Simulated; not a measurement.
# PtS: further runs on a relaxed guess

Aim: for this structure of PtS, compute bands, density of states and charges, tighten the relaxation, compute its phonons and get the carriers' masses.

Computed with an electronic-structure code (DFT PBE, scalar-relativistic, plane waves, PAW, unless a step's input says otherwise).

1 further run of the same task is left out (it didn't finish). Runs told in other sessions of the task aren't counted.

## (1) The starting structure

It takes space group P4_2/mmc (No. 131, tetragonal). Conventional cell: a = 3.532 Å, b = 3.532 Å, c = 6.112 Å, α = 90.00°, β = 90.00°, γ = 90.00°. Around Pt (site symmetry mmm) lie 4 S at 2.34 Å. Around S (site symmetry -4m2) lie 4 Pt at 2.34 Å.

As a file:

```cif
data_structure
_symmetry_space_group_name_H-M 'P 1'
_symmetry_Int_Tables_number 1
_cell_length_a 3.5316
_cell_length_b 3.5316
_cell_length_c 6.1122
_cell_angle_alpha 90.000
_cell_angle_beta 90.000
_cell_angle_gamma 90.000
_cell_volume 76.23
loop_
_atom_site_label
_atom_site_type_symbol
_atom_site_fract_x
_atom_site_fract_y
_atom_site_fract_z
_atom_site_occupancy
Pt1 Pt 0.50000 0.00000 0.50000 1
Pt2 Pt 0.00000 0.50000 0.00000 1
S1 S 0.00000 0.00000 0.75000 1
S2 S 0.00000 0.00000 0.25000 1
```

At a tolerance of 0.02 Å it has space group P4_2/mmc (No. 131); it has 19.06 Å³/atom, an uncorrected energy of -0.44 eV/atom over the elements.

## (2) Bands, states and charges

Contents of input.yaml:

```yaml
crystal:
  lattice:
    - [3.5315843988, 0.0, 0.0]
    - [0.0, 3.5315843988, 0.0]
    - [0.0, 0.0, 6.1122465055]
  atoms:
    - { symbol: Pt, position: [0.5, 0.0, 0.5] }
    - { symbol: Pt, position: [0.0, 0.5, 0.0] }
    - { symbol: S, position: [0.0, 0.0, 0.75] }
    - { symbol: S, position: [0.0, 0.0, 0.25] }
basis:
  ecutwfc: 420
kpoints:
  mp_grid: { grid: [10, 10, 6] }
  band_path:
    path:
      - [[0.0, 0.0, 0.0], [0.0, 0.5, 0.0], [0.5, 0.5, 0.0], [0.0, 0.0, 0.0], [0.0, 0.0, 0.5], [0.0, 0.5, 0.5], [0.5, 0.5, 0.5], [0.0, 0.0, 0.5]]
      - [[0.0, 0.5, 0.0], [0.0, 0.5, 0.5]]
      - [[0.5, 0.5, 0.0], [0.5, 0.5, 0.5]]
    npoints: 14
hamiltonian:
  xc: pbe
scf:
  occupations: { method: gaussian, width: 0.02 }
  n_extra_bands: 10
output:
  forces: true
  stress: true
  eigenvalues: true
  populations: true
  dos: { projected: true, de: 0.02, nscf_kmesh: { grid: [15, 15, 9] } }
  bader: true
```

Started as:

```sh
dft run input.yaml --threads 1 --pin off --max-ram 2560MiB --backend cpu --events-out ev --progress --plain --runs-dir out
```

What it wrote:

```text
Warning: RAYON_NUM_THREADS=1 ignored (pool sized by the plan → 1); use --threads N
scf.n_extra_bands = 10 over 24 filled bands (N_el = 48.0): the run solves 34 bands
Engine: dft, x86_64-unknown-linux-gnu
Pseudopotentials: kind: paw
Pseudopotential: Pt, paw, valence charge 18, recommended cutoff 420 eV (normal), Pt.paw
Pseudopotential: S, paw, valence charge 6, recommended cutoff 420 eV (normal), S.paw
Functional definition: PBE
  parameter kappa = 0.804
  parameter beta = 0.06672455060314922
  exchange = pbe_x(kappa = kappa, mu = beta*pi^2/3)
  correlation = pbe_c(beta = beta)
Crystal: 4 atoms, lattice volume = 76.232 Å³
Basis set: ecut = 420 eV, 1497 PW (Γ), exchange–correlation on 48×48×90 points (8 copies of the dense FFT grid, shifted against one another)
Bands: 34, of which v1, the nominal top of the filled ones, is band 24 counted from 1 (23 counted from 0)
Symmetry: 16 space group operations
Space group: P42/mmc (ITA 131), of the structure as read, at distance tolerance 4.2e-5 Å
k-points: 84 of 600
Non-local potential: Pt, projectors of the file, l = 0: 3, l = 1: 2, l = 2: 2, l = 3: 1
Non-local potential: S, projectors of the file, l = 0: 2, l = 1: 2, l = 2: 2
PAW form: soft (Blöchl's): semilocal exchange-correlation on the pseudo side does not see the compensation charge
PAW one-centre angular grid: Pt, 590 points (default); XC on 64 Gauss nodes
PAW one-centre angular grid: S, 110 points (default); XC on 64 Gauss nodes
Initial density: superposition of atomic densities (neutral atoms: chi_scale 0, normalization atom), corrected by the library's trained network
Initial wavefunctions: pseudopotential atomic-orbital guess
Functional: x = pbe(κ = 0.804, μ = 0.2195149727645171), c = pbe(β = 0.06672455060314922)
SCF iter   1: F=—  HF=-26851.898854 eV  |F-HF|=—  |Δ(HF+E_count)|=         —  Δρ=3.30e-3  dr2=6.94e-3  ethr=1.77e-3  ⟨swp⟩=6.0  Hψ=12855  notcnv=0  defer=7
preconditioner: auto → Resta (q_TF=auto, 2.526 Å⁻¹)  ε∞=5.5  [insulator: Δε(μ)=0.441 eV  Ē_g=11.282 eV  σ=0.020 eV  W_gap=1.00  n_scr=20 (ndim 8)  ℏωp=24.1 eV  f_vac=0.019  D(μ)=0.00/eV (n_scr^D=0)  ε∞_Penn≈5.5]
SCF iter   2: F=—  HF=-26851.899127 eV  |F-HF|=—  |Δ(HF+E_count)|=   2.73e-4  Δρ=1.65e-3  dr2=1.62e-3  ethr=1.45e-5  ⟨swp⟩=2.1  Hψ=5345  notcnv=0  defer=360
SCF iter   3: F=—  HF=-26851.899618 eV  |F-HF|=—  |Δ(HF+E_count)|=   4.92e-4  Δρ=5.92e-4  dr2=2.96e-4  ethr=3.37e-6  ⟨swp⟩=2.0  Hψ=3971  notcnv=0  defer=360
SCF iter   4: F=—  HF=-26851.899729 eV  |F-HF|=—  |Δ(HF+E_count)|=   1.11e-4  Δρ=1.64e-4  dr2=2.11e-5  ethr=6.17e-7  ⟨swp⟩=2.1  Hψ=3615  notcnv=0  defer=360
SCF iter   5: F=—  HF=-26851.899842 eV  |F-HF|=—  |Δ(HF+E_count)|=   1.13e-4  Δρ=4.11e-5  dr2=1.30e-6  ethr=4.40e-8  ⟨swp⟩=2.0  Hψ=3590  notcnv=0  defer=360
SCF iter   6: F=-26851.899843 eV  HF=-26851.899843 eV  |F-HF|=5.53e-8  |Δ(HF+E_count)|=   2.57e-7  Δρ=9.35e-6  dr2=5.33e-8  ethr=2.08e-10  ⟨swp⟩=7.4  Hψ=13690  notcnv=0
SCF 1 converged in 6 iterations: F = -26851.899843 eV  dr2 = 5.33e-8
NSCF: frozen V_eff on 129 k-points
NSCF: frozen V_eff on 180 k-points
SCF converged after 6 iterations
Free energy (F): -26851.899843 eV
Harris-Foulkes:  -26851.899843 eV  (|F-HF|=5.53e-8)
Internal energy: -26851.899843 eV  (E = F + TS)
E sigma→0 (E₀):  -26851.899843 eV
Fermi energy:    12.032786 eV
--- Per-component energies (eV) ---
  E_band       = -601.609300
  E_kinetic    = 1492.875255
  E_local      = -4921.765058  (includes V_loc(G=0)·N_el)
  E_nonlocal   = 455.335714
  E_hartree    = 1870.839459
  E_xc         = -718.264055
  E_vxc        = -781.215568  (∫ρ·V_xc dr)
  E_paw        = -20109.277624  (= ΣΔE_a)
  E_vpaw       = -588.513406  (= ΣTr[D̂ρ^β])
  E_aug_tail   = 0.000375  (compensation charges beyond the density's cutoff)
  E_ewald      = -4921.643909
  E_smearing   = -0.000000  (= −TS)
  E_closure    = 0.000000  (closes the sum)
  Σ components = -26851.899843   (vs F -26851.899843, Δ=0.00e0)
--- Forces (eV/Å), atoms counted from 1 ---
  atom   1  Pt     0.00000000    -0.00000000    -0.00000000
  atom   2  Pt     0.00000000     0.00000000    -0.00000000
  atom   3  S      0.00000000     0.00000000    -0.00000000
  atom   4  S     -0.00000000     0.00000000     0.00000000
  max |Σ_I F_I| component: 1.67e-16 eV/Å
--- Stress (GPa, compression-positive) ---
       -0.008807      -0.000000      -0.000000
       -0.000000      -0.008807      -0.000000
       -0.000000      -0.000000      -0.015143
  P = ⅓ Tr σ = -0.0109 GPa (-0.109 kbar)
--- Band table (eV; the first three rows and the last of 84) ---
  k-point 0: bands = ["-86.1986", "-86.1985", "-40.7575", "-40.7575", "-40.6612", "-40.6522", "-39.8983", "-39.8983", "-3.4010", "-1.2861", "3.2302", "5.7307", "5.7307", "7.7711", "8.6798", "9.1077", "9.1307", "9.1307", "9.7859", "9.7877", "9.7877", "10.0901", "10.0925", "10.5146", "15.2184", "15.2184", "15.3655", "17.1147", "18.8277", "18.8950", "19.3808", "19.3808", "21.8443", "22.6462"]
  k-point 1: bands = ["-86.1986", "-86.1985", "-40.7575", "-40.7575", "-40.6606", "-40.6529", "-39.8983", "-39.8983", "-3.3049", "-1.5196", "3.6066", "5.7445", "5.7445", "7.5629", "8.7394", "8.7930", "8.7930", "9.0248", "9.8055", "9.9996", "10.0710", "10.2767", "10.2767", "10.3065", "14.7681", "14.7681", "15.7687", "17.2615", "18.7220", "18.8186", "19.9330", "19.9330", "21.9099", "22.7053"]
  k-point 2: bands = ["-86.1986", "-86.1985", "-40.7575", "-40.7575", "-40.6589", "-40.6545", "-39.8983", "-39.8983", "-3.0235", "-2.0362", "4.5355", "5.7733", "5.7733", "6.8234", "8.4412", "8.4412", "8.8889", "8.9757", "9.8036", "9.8596", "9.9432", "10.0128", "11.0417", "11.0417", "13.8898", "13.8898", "16.6270", "17.5579", "18.4449", "18.6212", "21.1192", "21.1192", "22.1195", "22.7051"]
  k-point 83: bands = ["-86.1981", "-86.1981", "-40.7750", "-40.7750", "-40.6537", "-40.6537", "-39.9086", "-39.9086", "-1.6734", "-1.6734", "5.5908", "5.5908", "6.2694", "6.2694", "6.3919", "6.3919", "9.1428", "9.1428", "9.5168", "9.5168", "10.8141", "10.8141", "11.6280", "11.6280", "13.4602", "13.4602", "15.2906", "15.2906", "17.7766", "17.7766", "20.6120", "20.6120", "23.4177", "23.4177"]
--- Löwdin populations: 4 sites ---
  site symbol       q [e]
     0     Pt     17.7159
     1     Pt     17.7159
     2      S      6.1159
     3      S      6.1159
  spilling = 0.007010 (of n_electrons = 48.000000)
--- Bader charges: 4 sites ---
  site symbol  charge [e]  shift [e]
     0     Pt      0.2670     0.0087
     1     Pt      0.2670     0.0087
     2      S     -0.2670     0.0087
     3      S     -0.2670     0.0087
  estimated error of the sums over rays = 4.0e-4 e
```

Wall time 55 s (1 thread of Intel Xeon Platinum 8488C (Sapphire Rapids), shared host); peak memory 0.55 GiB.

By site:

| atom | Löwdin electrons | Bader charge (e) | Bader volume (Å³) |
| --- | --- | --- | --- |
| Pt1 | 17.72 | +0.27 | 21.2 |
| Pt2 | 17.72 | +0.27 | 21.2 |
| S3 | 6.12 | -0.27 | 16.9 |
| S4 | 6.12 | -0.27 | 16.9 |

The Löwdin counts miss 0.34 of the 48 electrons, which the atomic orbitals do not span, so they are no charges.

From bands.tsv, the levels nearest the gap at the path's corners, in eV from the valence-band top:

```
point  band 21  band 22  band 23  band 24  band 25  band 26  band 27  band 28
    Γ    -2.04    -1.73    -1.73    -1.31     3.40     3.40     3.54     5.29
    X    -1.98    -0.86    -0.41    -0.33     1.55     2.65     2.75     4.98
    M    -2.23    -1.76     0.00     0.00     0.42     1.47     4.13     5.83
    Γ    -2.04    -1.73    -1.73    -1.31     3.40     3.40     3.54     5.29
    Z    -1.89    -1.89    -0.32    -0.32     1.53     1.53     5.58     5.58
    R    -2.01    -1.76    -1.68    -0.49     2.03     3.43     3.96     5.61
    A    -1.01    -1.01    -0.20    -0.20     1.64     1.64     3.47     3.47
    Z    -1.89    -1.89    -0.32    -0.32     1.53     1.53     5.58     5.58
    X    -1.98    -0.86    -0.41    -0.33     1.55     2.65     2.75     4.98
    R    -2.01    -1.76    -1.68    -0.49     2.03     3.43     3.96     5.61
    M    -2.23    -1.76     0.00     0.00     0.42     1.47     4.13     5.83
    A    -1.01    -1.01    -0.20    -0.20     1.64     1.64     3.47     3.47
```

Highest filled and lowest empty level along the path:

```
distance (1/Å)  highest filled (eV)  lowest empty (eV)
          0.00                -1.31               3.40
          0.25                -1.08               2.77
          0.51                -0.77               2.43
          0.76                -0.38               1.79
          1.02                -0.23               1.65
          1.27                -0.09               1.40
          1.52                -0.02               0.64
          1.78                 0.00               0.42
          2.14                -0.49               0.85
          2.50                -0.69               1.99
          2.86                -1.18               3.13
          3.11                -1.35               3.30
          3.26                -1.33               2.71
          3.40                -0.68               1.95
          3.55                -0.32               1.53
          3.81                -0.35               0.99
          4.06                -0.85               0.64
          4.31                -0.55               1.59
          4.57                -0.47               2.06
          4.82                -0.34               2.10
          5.08                -0.24               1.72
          5.33                -0.20               1.64
          5.69                -0.73               1.63
          6.05                -0.74               1.35
          6.41                -0.35               1.46
          6.63                -0.35               1.58
          6.77                -0.43               2.15
          6.92                -0.47               2.17
          7.07                -0.49               2.04
          7.18                -0.01               0.44
          7.32                -0.05               0.64
          7.47                -0.13               1.04
          7.62                -0.20               1.64
```

States per cell in windows of 1 eV, from dos.tsv and pdos.tsv (zero at the valence-band top):

```
from  to  total  Pt 6s  Pt 5d  S 3p
  -8  -7   1.09   0.10   0.34  0.61
  -7  -6   3.44   0.26   1.35  1.76
  -6  -5   3.01   0.06   1.16  1.69
  -5  -4   2.43   0.05   0.95  1.36
  -4  -3   2.05   0.02   0.99  0.96
  -3  -2   7.54   0.20   6.84  0.35
  -2  -1   5.58   0.36   3.95  1.13
  -1   0   2.74   0.21   1.76  0.70
   0   1   0.20   0.00   0.11  0.04
   1   2   1.71   0.05   0.72  0.62
   2   3   2.14   0.06   0.68  0.99
   3   4   0.98   0.10   0.16  0.29
   4   5   1.18   0.31   0.09  0.21
   5   6   1.95   0.70   0.13  0.43
```

Below -8 eV lie 20 or so more states.

## (3) Changed: ecutwfc 550 eV

Contents of input.yaml:

```yaml
crystal:
  lattice:
    - [3.5315843988, 0.0, 0.0]
    - [0.0, 3.5315843988, 0.0]
    - [0.0, 0.0, 6.1122465055]
  atoms:
    - { symbol: Pt, position: [0.5, 0.0, 0.5] }
    - { symbol: Pt, position: [0.0, 0.5, 0.0] }
    - { symbol: S, position: [0.0, 0.0, 0.75] }
    - { symbol: S, position: [0.0, 0.0, 0.25] }
basis:
  ecutwfc: "550 eV"
kpoints:
  mp_grid: { grid: [10, 10, 6] }
hamiltonian:
  xc: pbe
scf:
  occupations: { method: gaussian, width: 0.02 }
output:
  forces: true
  eigenvalues: true
  stress: true
```

Started as:

```sh
dft run input.yaml --threads 1 --pin off --max-ram 2560MiB --backend cpu --events-out ev --progress --plain --runs-dir out
```

What it wrote (excerpt; [...] marks lines left out):

```text
Warning: RAYON_NUM_THREADS=1 ignored (pool sized by the plan → 1); use --threads N
[...]
[... 4 set-up lines as earlier in the session ...]
[...]
Crystal: 4 atoms, lattice volume = 76.232 Å³
Basis set: ecut = 550 eV, 2255 PW (Γ), exchange–correlation on 60×60×96 points (8 copies of the dense FFT grid, shifted against one another)
Bands: 29, of which v1, the nominal top of the filled ones, is band 24 counted from 1 (23 counted from 0)
[... 2 set-up lines as earlier in the session ...]
k-points: 84 of 600
[...]
SCF iter   1: F=—  HF=-26851.904836 eV  |F-HF|=—  |Δ(HF+E_count)|=         —  Δρ=3.29e-3  dr2=7.16e-3  ethr=1.77e-3  ⟨swp⟩=6.1  Hψ=10704  notcnv=0
[...]
SCF iter   6: F=-26851.906257 eV  HF=-26851.906257 eV  |F-HF|=1.65e-8  |Δ(HF+E_count)|=   5.03e-7  Δρ=8.44e-6  dr2=6.48e-8  ethr=2.08e-10  ⟨swp⟩=6.0  Hψ=10446  notcnv=0
[...]
SCF converged after 6 iterations
Free energy (F): -26851.906257 eV
[...]
E sigma→0 (E₀):  -26851.906257 eV
Fermi energy:    12.033036 eV
[...]
--- Forces (eV/Å), atoms counted from 1 ---
  atom   1  Pt     0.00000000    -0.00000000    -0.00000000
  atom   2  Pt     0.00000000     0.00000000    -0.00000000
  atom   3  S      0.00000000     0.00000000    -0.00000000
  atom   4  S     -0.00000000     0.00000000     0.00000000
[...]
--- Stress (GPa, compression-positive) ---
       -0.012920      -0.000000      -0.000000
       -0.000000      -0.012920      -0.000000
       -0.000000      -0.000000      -0.025338
  P = ⅓ Tr σ = -0.0171 GPa (-0.171 kbar)
--- Band table (eV; the first three rows and the last of 84) ---
[... band rows left out ...]
[...]
```

Run time: 12 s. Hardware: 1 thread of Intel Xeon Platinum 8488C (Sapphire Rapids), shared host; peak memory 0.53 GiB.

| run | ending | energy change | pressure (GPa) | gap (eV) | force (eV/Å) | cycles | time |
| --- | --- | --- | --- | --- | --- | --- | --- |
| step 2 | converged | 0 | 0.0 | 0.42 | 0.00 | 6 | 55 s |
| variant | converged | -1.6 meV/atom | 0.0 | 0.42 | 0.00 | 6 | 12 s |

Changing the cutoff moves the energy by -1.6 meV/atom. More plane waves (550 against 420 eV) lower the energy, so the reference carries at least that much basis error.

## (4) Tight relaxation for the response runs, on the response runs' mesh and smearing

Contents of input.yaml:

```yaml
crystal:
  lattice:
    - [3.5315843988, 0.0, 0.0]
    - [0.0, 3.5315843988, 0.0]
    - [0.0, 0.0, 6.1122465055]
  atoms:
    - { symbol: Pt, position: [0.5, 0.0, 0.5] }
    - { symbol: Pt, position: [0.0, 0.5, 0.0] }
    - { symbol: S, position: [0.0, 0.0, 0.75] }
    - { symbol: S, position: [0.0, 0.0, 0.25] }
basis:
  ecutwfc: 420
kpoints:
  mp_grid: { grid: [10, 10, 6] }
hamiltonian:
  xc: pbe
scf:
  occupations: { method: fixed }
output:
  forces: true
  stress: true
  eigenvalues: true
relax:
  adjacent_minimum: "off"
  f_tol: 0.001
  max_steps: 60
  cell: { stress_tol: 0.01 }
```

Started as:

```sh
dft run input.yaml --threads 1 --pin off --max-ram 2560MiB --backend cpu --events-out ev --progress --plain --runs-dir out
```

What it wrote (excerpt; [...] marks lines left out):

```text
Warning: RAYON_NUM_THREADS=1 ignored (pool sized by the plan → 1); use --threads N
[...]
[... 4 set-up lines as earlier in the session ...]
[...]
Crystal: 4 atoms, lattice volume = 76.232 Å³
Basis set: ecut = 420 eV, 1497 PW (Γ), exchange–correlation on 48×48×90 points (8 copies of the dense FFT grid, shifted against one another)
Bands: 29, of which v1, the nominal top of the filled ones, is band 24 counted from 1 (23 counted from 0)
[... 2 set-up lines as earlier in the session ...]
k-points: 84 of 600
[...]
SCF iter   1: F=—  HF=-26851.898516 eV  |F-HF|=—  |Δ(HF+E_count)|=         —  Δρ=3.34e-3  dr2=7.21e-3  ethr=1.77e-3  ⟨swp⟩=4.8  Hψ=9151  notcnv=0  defer=242
[...]
--- Stress (GPa, compression-positive) ---
        0.000171      -0.000000      -0.000000
       -0.000000       0.000171       0.000000
       -0.000000       0.000000       0.000764
  P = ⅓ Tr σ = 0.0004 GPa (0.004 kbar)
--- Band table (eV; the first three rows and the last of 84) ---
[...]
--- Relaxed structure (2 steps of the walk, 2 accepted, 1 SCFs on fresh bases) ---
  F+E_penalty+E_count = -26851.89984139 eV   max|allowed force component| = 2.012e-16 eV/Å   (the final SCF, on the basis selected at the relaxed cell)
  cell:  # Å, volume = 76.2268 Å³
    - [3.5315228687454248, 8.020474570551331e-35, 8.020474570551331e-35]
    - [8.020474570551331e-35, 3.5315228687454248, 4.0102372852756655e-35]
    - [1.3881338269293972e-34, 6.940669134646986e-35, 6.112002621589587]
  atoms:
    - { symbol: Pt, position: [0.5, -1.2781510499059188e-36, 0.5] }
    - { symbol: Pt, position: [-2.3166487779544784e-35, 0.5, -1.6493182242536665e-35] }
    - { symbol: S, position: [1.0917540217946396e-35, 4.2605034996863914e-37, 0.7499999999999999] }
    - { symbol: S, position: [3.1367957016441096e-35, 4.260503499686398e-37, 0.25] }
```

Wall time 27 s (1 thread of Intel Xeon Platinum 8488C (Sapphire Rapids), shared host); peak memory 0.49 GiB.

Step by step:

```
step  energy from step 1 (eV/cell)  largest force component (eV/Å)  pressure (GPa)  volume (Å³)
   1                        0.0000                          0.0000           -0.01        76.23
   2                        0.0000                          0.0000            0.00        76.23
   3                        0.0000                          0.0000            0.00        76.23
```

Step 1 is the start. Step 3 repeats the geometry before it on a plane-wave basis chosen anew for that cell, so its energy need not be comparable with the rows above.

|  | before | after | change |
| --- | --- | --- | --- |
| a (Å) | 3.532 | 3.532 | 0.0 % |
| b (Å) | 3.532 | 3.532 | 0.0 % |
| c (Å) | 6.112 | 6.112 | 0.0 % |
| volume (Å³/atom) | 19.06 | 19.06 | 0.0 % |
| shortest distance (Å) | 2.335 | 2.335 | 0.0 % |
| space group (0.01 Å) | P4_2/mmc | P4_2/mmc | same |

Forces and stress were held to the start's 16 operations: a distortion of lower symmetry was not tested.

(Part 1 of 2 ends here.)
